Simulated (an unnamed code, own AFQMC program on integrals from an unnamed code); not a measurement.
**SbH3+ (doublet): AFQMC on the coupled-cluster ladder at scale of all distances = 0.883, def2-SVP**

How near does AFQMC come to the top of the ladder for SbH3+ (doublet)?

Method: def2-SVP, frozen cores; program: unnamed code, Gaussian basis, and an in-house AFQMC program on its integrals; all values are calculated.

Plan: PBE (unrestricted); r2SCAN (unrestricted); PBE0 (unrestricted); B3LYP (unrestricted); wB97M-V (unrestricted); B2PLYP (unrestricted); CCSD(T) on UHF; CCSDT(Q) on UHF; Phaseless AFQMC, CISD trial on UHF; Phaseless AFQMC, single-determinant trial on UHF; Free-projection AFQMC, CISD trial on UHF; Phaseless AFQMC, first-order trial on UHF; Free-projection AFQMC, CISD trial on UHF.

6 further runs of the same task are left out: 1 for a known fault of the program, 5 that didn't finish. Runs told in other sessions of the task aren't counted.

## Step 1: The geometry

The geometry derives from a PBE0/def2-TZVP stationary point (not a proven minimum). All distances are scaled together. No spin-orbit coupling is included. Elements past krypton take def2 core potentials.

4 atoms, charge 1, spin multiplicity 2.

Atoms are counted from 1 here; the program's logs count them from 0.

Bond lengths: Sb1–H2 1.480 Å, Sb1–H3 1.480 Å, Sb1–H4 1.480 Å. Angles: H2–Sb1–H3 110.3°, H2–Sb1–H4 110.3°, H3–Sb1–H4 110.3°.

As a file:

```
atom    x (Å)    y (Å)    z (Å)
 Sb1   0.0000   0.0000  -0.0114
  H2   1.4016   0.0119   0.4649
  H3  -0.7125   1.2098   0.4575
  H4  -0.6929  -1.2200   0.4605
```

## Step 2: PBE (unrestricted)

File in.yaml:

```yaml
crystal:
  periodic: [false, false, false]
  atoms:
    - {symbol: Sb, position_ang: [0.000032, -0.000014, -0.011448]}
    - {symbol: H, position_ang: [1.401571, 0.011909, 0.464859]}
    - {symbol: H, position_ang: [-0.712537, 1.209804, 0.457494]}
    - {symbol: H, position_ang: [-0.692894, -1.220024, 0.460518]}
basis:
  gaussian: {orbitals: def2-SVP}
total_charge: 1
magnetization: {spin_polarized: true, initial_magnetization: 1}
hamiltonian: {xc: {name: PBE}}
output: {orbitals: {seedname: orbitals}}
```

Launch:

```console
$ dft run in.yaml --threads 1 --pin off --events-out ev --progress --plain --max-ram 1382MiB
```

Output:

```text
Functional definition: PBE
  name "PBE"
  cite "Perdew, Burke & Ernzerhof, Phys. Rev. Lett. 77, 3865 (1996) doi:10.1103/PhysRevLett.77.3865"
  parent pbe
  parameter kappa = 0.804
  parameter beta = 0.06672455060314922
  exchange = pbe_x(kappa = kappa, mu = beta*pi^2/3)
  correlation = pbe_c(beta = beta)
490 factors; their error is unknown
mean field evaluation 1: about -6573.7187 eV, gradient 1.0e1 eV
mean field evaluation 2: about -6574.3278 eV, gradient 5.4e0 eV
mean field evaluation 4: about -6574.5371 eV, gradient 1.9e-1 eV
mean field evaluation 8: about -6574.5310 eV, gradient 9.1e-3 eV
mean field -6574.53102955 eV, -241.6095589586 hartree, gradient 6.0e-6 eV, S^2 0.751202; 0 other end points of the search recorded, 0 dependent functions left out
reference -6574.53105786 eV, -241.6095599990 hartree; 13, 12 occupied and 28, 29 virtual orbitals, 490 factors
Total energy: -6574.53105786 eV, -241.6095599990 hartree
```

Run time: 0.93 s. Hardware: 1 thread of Arm Neoverse V1, shared host.

From the report: ⟨S²⟩ of the determinant 0.751 (pure doublet: 0.75).

## Step 3: r2SCAN (unrestricted)

in.yaml, as its differences from that of step 2:

```diff
@@ -11,3 +11,2 @@
 magnetization: {spin_polarized: true, initial_magnetization: 1}
-hamiltonian: {xc: {name: PBE}}
-output: {orbitals: {seedname: orbitals}}
+hamiltonian: {xc: {name: r2SCAN}}
```

The command is unchanged.

Output:

```text
Functional definition: r2SCAN
  name "r2SCAN"
  cite "Furness, Kaplan, Ning, Perdew & Sun, J. Phys. Chem. Lett. 11, 8208 (2020) doi:10.1021/acs.jpclett.0c02405"
  cite "Furness, Kaplan, Ning, Perdew & Sun, J. Phys. Chem. Lett. 11, 9248 (2020) doi:10.1021/acs.jpclett.0c03077"
  parent r2scan
  parameter k0 = 0.174
  parameter k1 = 0.065
  parameter a1 = 4.9479
  exchange = r2scan_x(k0 = k0, k1 = k1, a1 = a1)
  correlation = r2scan_c
490 factors; their error is unknown
mean field evaluation 1: about -6577.0336 eV, gradient 8.4e0 eV
mean field evaluation 2: about -6577.4432 eV, gradient 3.9e0 eV
mean field evaluation 4: about -6577.5372 eV, gradient 1.3e-1 eV
mean field evaluation 8: about -6577.5323 eV, gradient 1.1e-2 eV
mean field -6577.53231553 eV, -241.7198541843 hartree, gradient 1.7e-5 eV, S^2 0.752766; 0 other end points of the search recorded, 0 dependent functions left out
reference -6577.53232543 eV, -241.7198545482 hartree; 13, 12 occupied and 28, 29 virtual orbitals, 490 factors
Total energy: -6577.53232543 eV, -241.7198545482 hartree
```

Run time: 2.2 s. Hardware: 1 thread of Arm Neoverse V1, shared host.

From the report: ⟨S²⟩ of the determinant 0.753 (pure doublet: 0.75).

## Step 4: PBE0 (unrestricted)

in.yaml, as its differences from that of step 3:

```diff
@@ -11,2 +11,3 @@
 magnetization: {spin_polarized: true, initial_magnetization: 1}
-hamiltonian: {xc: {name: r2SCAN}}
+hamiltonian: {xc: {name: PBE0}}
+output: {orbitals: {seedname: orbitals}}
```

The command is unchanged.

Output:

```text
Functional definition: PBE0
  name "PBE0"
  cite "Adamo & Barone, J. Chem. Phys. 110, 6158 (1999) doi:10.1063/1.478522"
  cite "Perdew, Burke & Ernzerhof, Phys. Rev. Lett. 77, 3865 (1996) doi:10.1103/PhysRevLett.77.3865"
  parent pbe
  parameter a = 0.25
  parameter kappa = 0.804
  parameter beta = 0.06672455060314922
  exchange = (1 - a)*pbe_x(kappa = kappa, mu = beta*pi^2/3) + a*exact_x
  correlation = pbe_c(beta = beta)
487 factors; integrals over basis functions are off by at most 4.7e-4 eV
mean field evaluation 1: about -6574.7600 eV, gradient 7.1e0 eV
mean field evaluation 2: about -6575.0563 eV, gradient 2.8e0 eV
mean field evaluation 4: about -6575.0984 eV, gradient 3.5e-1 eV
mean field evaluation 8: about -6575.1353 eV, gradient 1.8e-2 eV
mean field evaluation 16: about -6575.1353 eV, gradient 4.6e-6 eV
mean field -6575.13531789 eV, -241.6317661458 hartree, gradient 4.6e-6 eV, S^2 0.751644; 0 other end points of the search recorded, 0 dependent functions left out
reference -6575.13533908 eV, -241.6317669245 hartree; 13, 12 occupied and 28, 29 virtual orbitals, 487 factors
Total energy: -6575.13533908 eV, -241.6317669245 hartree
```

Wall time 1.3 s (1 thread of Arm Neoverse V1, shared host).

From the report: ⟨S²⟩ of the determinant 0.752 (pure doublet: 0.75).

## Step 5: B3LYP (unrestricted)

in.yaml, as its differences from that of step 4:

```diff
@@ -11,3 +11,2 @@
 magnetization: {spin_polarized: true, initial_magnetization: 1}
-hamiltonian: {xc: {name: PBE0}}
-output: {orbitals: {seedname: orbitals}}
+hamiltonian: {xc: {name: B3LYP}}
```

The command is unchanged.

Output (excerpt; [...] marks lines left out):

```text
Functional definition: B3LYP
  name "B3LYP"
  cite "Stephens, Devlin, Chabalowski & Frisch, J. Phys. Chem. 98, 11623 (1994) doi:10.1021/j100096a001"
  cite "Becke, Phys. Rev. A 38, 3098 (1988) doi:10.1103/PhysRevA.38.3098"
  cite "Lee, Yang & Parr, Phys. Rev. B 37, 785 (1988) doi:10.1103/PhysRevB.37.785"
  cite "Vosko, Wilk & Nusair, Can. J. Phys. 58, 1200 (1980) doi:10.1139/p80-159"
[...]
487 factors; integrals over basis functions are off by at most 4.7e-4 eV
[...]
mean field -6577.27489516 eV, -241.7103941601 hartree, gradient 8.6e-6 eV, S^2 0.750947; 0 other end points of the search recorded, 0 dependent functions left out
reference -6577.27507396 eV, -241.7104007309 hartree; 13, 12 occupied and 28, 29 virtual orbitals, 487 factors
Total energy: -6577.27507396 eV, -241.7104007309 hartree
```

Run time: 1.3 s. Hardware: 1 thread of Arm Neoverse V1, shared host.

From the report: ⟨S²⟩ of the determinant 0.751 (pure doublet: 0.75).

## Step 6: wB97M-V (unrestricted)

in.yaml, as its differences from that of step 5:

```diff
@@ -11,2 +11,3 @@
 magnetization: {spin_polarized: true, initial_magnetization: 1}
-hamiltonian: {xc: {name: B3LYP}}
+hamiltonian: {xc: {name: wB97M-V}}
+output: {orbitals: {seedname: orbitals}}
```

The command is unchanged.

Output (excerpt; [...] marks lines left out):

```text
Functional definition: wB97M-V
  name "wB97M-V"
  cite "Mardirossian & Head-Gordon, J. Chem. Phys. 144, 214110 (2016) doi:10.1063/1.4952647"
  cite "Becke, J. Chem. Phys. 107, 8554 (1997) doi:10.1063/1.475007"
  cite "Vydrov & Van Voorhis, J. Chem. Phys. 133, 244103 (2010) doi:10.1063/1.3521275"
  # Of w^i u^j: cxij and so on, Table III.
[...]
  gx(w, u) = 1 - cx + cx01*u + cx10*w
  gss(w, u) = css00 + css04*u^4 + css10*w + css20*w^2 + css43*w^4*u^3
  gos(w, u) = cos00 + cos10*w + (cos20 + cos21*u)*w^2 + (cos60 + cos61*u)*w^6
[...]
      + integral(e_c_pw_mod_opposite_spin*gos(b97_w_opposite, b97_u_opposite)) + vv10(b, c)
487 factors; integrals over basis functions are off by at most 4.7e-4 eV
134 factors; integrals over basis functions are off by at most 4.7e-6 eV
[...]
mean field -6573.66780029 eV, -241.5778358684 hartree, gradient 6.5e-5 eV, S^2 0.751241; 0 other end points of the search recorded, 0 dependent functions left out
reference -6573.66783243 eV, -241.5778370496 hartree; 13, 12 occupied and 28, 29 virtual orbitals, 487 factors
Total energy: -6573.66783243 eV, -241.5778370496 hartree
```

Wall time 5.5 s (1 thread of Arm Neoverse V1, shared host).

From the report: ⟨S²⟩ of the determinant 0.751 (pure doublet: 0.75).

## Step 7: B2PLYP (unrestricted)

in.yaml, as its differences from that of step 6:

```diff
@@ -11,3 +11,3 @@
 magnetization: {spin_polarized: true, initial_magnetization: 1}
-hamiltonian: {xc: {name: wB97M-V}}
-output: {orbitals: {seedname: orbitals}}
+hamiltonian: {xc: {name: B2PLYP}}
+correlation: {electrons: outside_noble_gas}
```

Same command.

Output (excerpt; [...] marks lines left out):

```text
Functional definition: B2PLYP
  name "B2PLYP"
  cite "Grimme, J. Chem. Phys. 124, 034108 (2006) doi:10.1063/1.2148954"
  cite "Becke, Phys. Rev. A 38, 3098 (1988) doi:10.1103/PhysRevA.38.3098"
  cite "Lee, Yang & Parr, Phys. Rev. B 37, 785 (1988) doi:10.1103/PhysRevB.37.785"
[...]
487 factors; integrals over basis functions are off by at most 4.7e-4 eV
[...]
mean field -6566.34374062 eV, -241.3086816400 hartree, gradient 5.8e-6 eV, S^2 0.751830; 0 other end points of the search recorded, 0 dependent functions left out
9 core orbitals not correlated: weight in the atoms' cores, before any rotation towards them, 0.998 or more for the frozen orbitals, at most 0.001 for the correlated occupied ones
reference -6566.34385417 eV, -241.3086858131 hartree; 4, 3 occupied and 28, 29 virtual orbitals, 487 factors
second order -2.82139572 eV of doubles, -0.00000000 eV of singles
Total energy: -6567.10563102 eV, -241.3366805958 hartree
```

Run time: 1.3 s. Hardware: 1 thread of Arm Neoverse V1, shared host.

From the report: ⟨S²⟩ of the determinant 0.752 (pure doublet: 0.75).

## Step 8: CCSD(T) on UHF

in.yaml, as its differences from that of step 7:

```diff
@@ -11,3 +11,2 @@
 magnetization: {spin_polarized: true, initial_magnetization: 1}
-hamiltonian: {xc: {name: B2PLYP}}
-correlation: {electrons: outside_noble_gas}
+correlation: {method: ccsd_t, electrons: outside_noble_gas, hamiltonian_folder: ham}
```

Launched as before.

Output (excerpt; [...] marks lines left out):

```text
Functional definition: HF
  name "HF"
  cite "Fock, Z. Phys. 61, 126 (1930) doi:10.1007/BF01340294"
  parent pbe
[...]
487 factors; integrals over basis functions are off by at most 4.7e-4 eV
[...]
mean field -6547.68999288 eV, -240.6231690547 hartree, gradient 7.5e-7 eV, S^2 0.754206; 0 other end points of the search recorded, 0 dependent functions left out
9 core orbitals not correlated: weight in the atoms' cores, before any rotation towards them, 0.998 or more for the frozen orbitals, at most 0.001 for the correlated occupied ones
reference -6547.68999288 eV, -240.6231690547 hartree; 4, 3 occupied and 28, 29 virtual orbitals, 487 factors
second order -2.28350730 eV of doubles, -0.00000000 eV of singles
cycle   1  -2.73321689 eV  change   -4.5e-1 eV  update   4.7e-2
[...]
cycle   9  -2.89824165 eV  change    7.2e-7 eV  update   2.3e-6
perturbative correction -0.04658736 eV, -0.0017120540 hartree
Total energy: -6550.63482189 eV, -240.7313895248 hartree
```

Wall time 0.81 s (1 thread of Arm Neoverse V1, shared host).

From the report: ⟨S²⟩ of the determinant 0.754 (pure doublet: 0.75); correlation -2.9448 eV; T1 0.009; largest double amplitude 0.03.

This run also writes the integrals to the folder ham.

## Step 9: CCSDT(Q) on UHF

in.yaml, as its differences from that of step 8:

```diff
@@ -11,2 +11,2 @@
 magnetization: {spin_polarized: true, initial_magnetization: 1}
-correlation: {method: ccsd_t, electrons: outside_noble_gas, hamiltonian_folder: ham}
+correlation: {method: ccsdt_q, electrons: outside_noble_gas}
```

The command is unchanged.

Output (excerpt; [...] marks lines left out):

```text
Functional definition: HF
  name "HF"
  cite "Fock, Z. Phys. 61, 126 (1930) doi:10.1007/BF01340294"
  parent pbe
[...]
882 factors; integrals over basis functions are off by at most 2.0e-7 eV
[...]
mean field -6547.69007889 eV, -240.6231722155 hartree, gradient 5.8e-7 eV, S^2 0.754206; 0 other end points of the search recorded, 0 dependent functions left out
9 core orbitals not correlated: weight in the atoms' cores, before any rotation towards them, 0.998 or more for the frozen orbitals, at most 0.001 for the correlated occupied ones
reference -6547.69007889 eV, -240.6231722155 hartree; 4, 3 occupied and 28, 29 virtual orbitals, 882 factors
second order -2.28352606 eV of doubles, -0.00000000 eV of singles
cycle   1  -2.73322868 eV  change   -4.5e-1 eV  update   5.0e-2
[...]
cycle  12  -2.95714194 eV  change   -4.8e-8 eV  update   3.1e-7
perturbative correction -0.00066603 eV, -0.0000244761 hartree
Total energy: -6550.64788686 eV, -240.7318696535 hartree
```

Run time: 8 s. Hardware: 1 thread of Arm Neoverse V1, shared host.

From the report: ⟨S²⟩ of the determinant 0.754 (pure doublet: 0.75); correlation -2.9578 eV; T1 0.009; largest double amplitude 0.04.

(Part 1 of 2 ends here.)
